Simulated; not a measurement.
# InAs: the cost of one run

Computed with an electronic-structure code (DFT PBEsol, scalar-relativistic, plane waves, PAW, unless a step's input says otherwise).

The COD entry's cell or inner coordinates are ideal or old and differ from later refinements, so a difference from it is no clean test against experiment.

11 further runs of the same task are left out: 2 that didn't finish, 9 set aside as unsound or not needed.

## Step 1: Starting point

Symmetry: F-43m, No. 216, cubic system. The conventional cell has a = 6.088 Å, b = 6.088 Å, c = 6.088 Å, α = 90.00°, β = 90.00°, γ = 90.00°. In (site symmetry -43m) has 4 As at 2.64 Å in its first shell of neighbours. As (site symmetry -43m) is surrounded by 4 In at 2.64 Å.

As a file:

```cif
data_structure
_symmetry_space_group_name_H-M 'P 1'
_symmetry_Int_Tables_number 1
_cell_length_a 4.3048
_cell_length_b 4.3048
_cell_length_c 4.3048
_cell_angle_alpha 60.000
_cell_angle_beta 60.000
_cell_angle_gamma 60.000
_cell_volume 56.41
loop_
_atom_site_label
_atom_site_type_symbol
_atom_site_fract_x
_atom_site_fract_y
_atom_site_fract_z
_atom_site_occupancy
In1 In 0.00000 0.00000 0.00000 1
As1 As 0.75000 0.75000 0.75000 1
```

It is the result of an earlier relaxation at this level (volume 28.20 Å³/atom; gap on the mesh: none (metal)).

## Step 4: The grid

The energy is mapped over two normal modes frozen in (zone-centre modes of the cell shown, which folds in the wave vector (0, 1/2, 1/2) of the primitive cell).

- amplitude of mode 9 (209 cm⁻¹), largest displacement: 7 values from −0.06 to 0.06 Å
- amplitude of mode 12 (210 cm⁻¹), largest displacement: 7 values from −0.093 to 0.093 Å

Nothing else is relaxed (the cell and all other modes fixed). Energies count from the relaxed high-symmetry cell. Points are written as (first, second).

The patterns, per unit of each coordinate (Å):

| atom | x1 | y1 | z1 | x2 | y2 | z2 |
| --- | --- | --- | --- | --- | --- | --- |
| In1 | 0.000 | 0.000 | -0.653 | 0.000 | 0.000 | -0.532 |
| In2 | 0.000 | 0.000 | -0.653 | 0.000 | 0.000 | 0.532 |
| As3 | 0.000 | 0.000 | 1.000 | 0.000 | 1.000 | 0.000 |
| As4 | 0.000 | 0.000 | 1.000 | 0.000 | -1.000 | 0.000 |

(The set-up runs are not shown.)

## Step 5: Grid point (−0.06 Å, −0.093 Å)

The input, input.yaml:

```yaml
crystal:
  lattice:
    - [0.0, -3.043933535, -3.043933535]
    - [0.0, 3.043933535, -3.043933535]
    - [6.08786707, 0.0, 0.0]
  atoms:
    - { symbol: In, position: [0.4854448454, 0.4854448454, 0.5] }
    - { symbol: In, position: [0.0016930179, 0.0016930179, 0.0] }
    - { symbol: As, position: [0.0251319548, 0.4945793823, 0.25] }
    - { symbol: As, position: [0.4945793823, 0.0251319548, 0.75] }
basis:
  ecutwfc: 420
kpoints:
  mp_grid: { grid: [10, 10, 8] }
hamiltonian:
  xc: pbesol
  pseudopotentials: { kind: paw, paw: { folder: soft_1 } }
scf:
  occupations: { method: gaussian, width: 0.15 }
output:
  forces: true
  stress: true
  eigenvalues: true
```

On the command line:

```bash
dft run input.yaml --threads 2 --pin off --max-ram 4096MiB --backend cpu --events-out ev --progress --plain --runs-dir out
```

What time and memory should one allow on 2 threads of Arm Neoverse N1, shared host?

About 67 s, with a peak of 0.8 GiB.
